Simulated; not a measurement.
**Al2O3 (C2/c): single point from a YAML input**

The task is a single point from a YAML input, for Al2O3 (C2/c).

All numbers are computed with the Python package of the program. Level of theory: DFT LDA, plane waves, PAW.

**1. Starting point**

It takes space group C2/c (No. 15, monoclinic). Conventional cell: a = 8.867 Å, b = 5.740 Å, c = 5.146 Å, α = 90.00°, β = 115.17°, γ = 90.00°. Al (site symmetry 1) has 5 O at 1.78 to 2.02 Å as nearest neighbours. O (site symmetry 1) is surrounded by 3 Al at 1.78 to 1.89 Å. O (site symmetry 2) is surrounded by 4 Al at 1.88 to 2.02 Å.

No structure file is read: the coordinates are typed or built in the script.

**2. The code**

The input, run_yaml_run.py:

```python
"""Al2O3 from YAML text."""

from collections import Counter

import dft as az
import numpy as np

INPUT = """
crystal:
  lattice:
    - [4.433477, -2.869896, 0.0]
    - [4.433477, 2.869896, 0.0]
    - [-2.188552, 0.0, 4.657857]
  atoms:
    - { symbol: Al, position: [0.072749, 0.257976, 0.581043] }
    - { symbol: Al, position: [0.927251, 0.742024, 0.418957] }
    - { symbol: Al, position: [0.257976, 0.072749, 0.081043] }
    - { symbol: Al, position: [0.742024, 0.927251, 0.918957] }
    - { symbol: O, position: [0.180622, 0.392686, 0.354953] }
    - { symbol: O, position: [0.042642, 0.957358, 0.25] }
    - { symbol: O, position: [0.607314, 0.819378, 0.145047] }
    - { symbol: O, position: [0.819378, 0.607314, 0.645047] }
    - { symbol: O, position: [0.957358, 0.042642, 0.75] }
    - { symbol: O, position: [0.392686, 0.180622, 0.854953] }
kpoints:
  mp_grid: { kspacing: 0.4 }
hamiltonian:
  xc: lda
scf:
  occupations: { method: gaussian, width: 0.05 }
output:
  forces: true
  stress: true
basis:
  ecutrho_ratio: 12
"""


def main() -> None:
    out = az.Session.from_yaml(INPUT).plan().execute()
    data = out.report

    energy = data["free_energy_ev"]
    print("Al2O3: {:.6f} eV = {:.6f} Ry = {:.6f} Ha".format(energy, energy / 13.605693, energy / 27.211386))
    print("Fermi level {:.4f} eV, {} k-points, {} symmetry operations".format(data["fermi_energy_ev"], data["n_kpoints"], data["n_symmetry_ops"]))

    # the stress is positive in compression
    stress = np.array(data["stress_gpa"])
    print(f"pressure {np.trace(stress) / 3:.3f} GPa")
    print("stress tensor, GPa, positive in compression")
    print(np.round(stress, 3) + 0.0)

    # forces, one row an atom
    print("forces (eV/A)")
    for site, force in zip(out.lattice.sites, data["forces_ev_ang"]):
        print(f"  {site.symbol:2s} {force[0]:9.4f} {force[1]:9.4f} {force[2]:9.4f}")

    terms = data["components"]
    print({name: round(terms[name], 3) for name in ("e_kinetic", "e_hartree", "e_xc", "e_local", "e_nonlocal", "e_ewald", "e_paw") if name in terms})

    told = Counter((n["data"]["severity"], n["data"]["kind"]) for n in out.notices if n["event"] == "notice")
    for (severity, kind), count in sorted(told.items()):
        print(f"{severity:8s} {kind} x{count}")


if __name__ == "__main__":
    main()
```

**3. Launch**

Command:

```sh
$ python run_yaml_run.py
```

Standard output:

```text
DeckWarning: basis.ecutwfc = 420 eV, auto-derived from the records' recommended cutoffs: set by Al (normal level)
Al2O3: -5397.873516 eV = -396.736389 Ry = -198.368195 Ha
Fermi level 5.4523 eV, 24 k-points, 4 symmetry operations
pressure -7.319 GPa
stress tensor, GPa, positive in compression
[[-7.35   0.     0.785]
 [ 0.    -7.35   0.   ]
 [ 0.785  0.    -7.256]]
forces (eV/A)
  Al    0.0592   -0.0489   -0.0038
  Al   -0.0592    0.0489    0.0038
  Al    0.0592    0.0489   -0.0038
  Al   -0.0592   -0.0489    0.0038
  O    -0.3342    0.1488   -0.0743
  O     0.0000    0.2202    0.0000
  O     0.3342    0.1488    0.0743
  O     0.3342   -0.1488    0.0743
  O     0.0000   -0.2202    0.0000
  O    -0.3342   -0.1488   -0.0743
{'e_kinetic': 1163.55, 'e_hartree': 1026.642, 'e_xc': -598.225, 'e_local': -2769.578, 'e_nonlocal': 339.303, 'e_ewald': -1900.684, 'e_paw': -2659.686}
audit    band_cg_iterations x1
audit    loop_bands_changed x1
audit    preconditioner_resolved x1
```

(Warnings from the package without file and line.)

Wall time 5.9 s (1 thread of Arm Neoverse V1, shared host); peak memory 0.43 GiB.

**4. The run's own record**

From the engine's report, whether the script printed it or not:

```tsv
item	value
SCF cycles in all	7
k-points solved	24
plane waves	2313
bands	34
valence electrons	48
free energy (eV)	-5397.87352
Fermi level (eV)	5.452
lowest empty less highest filled level on the mesh, by band count (eV)	4.424
pressure (GPa; positive when compressed)	-7.32
```

**5. Summary of results**

| quantity | value |
| --- | --- |
| free energy | -5397.8735 eV (-539.7874 eV/atom) |
| pressure | -7.32 GPa |
| largest force | 0.373 eV/Å |

The pressure of -7.3 GPa means that the cell would shrink if relaxed at this level. Forces reach 0.37 eV/Å, so the atoms aren't at rest. What to keep in mind:
- The energy terms are those on the plane-wave grid, with the one-centre PAW part apart; the terms shown are only some of the summands, so they needn't add up to F.
- An absolute Fermi energy rests on an arbitrary zero of the periodic potential and has no direct meaning.
- In a crystal with a gap the Fermi level's place inside it depends on smearing and mesh.
- At these settings the cell as given stands under about -7 GPa, so it isn't at this functional's equilibrium volume.
- The structure comes from a database of computed cells and needn't be a stable or known phase.
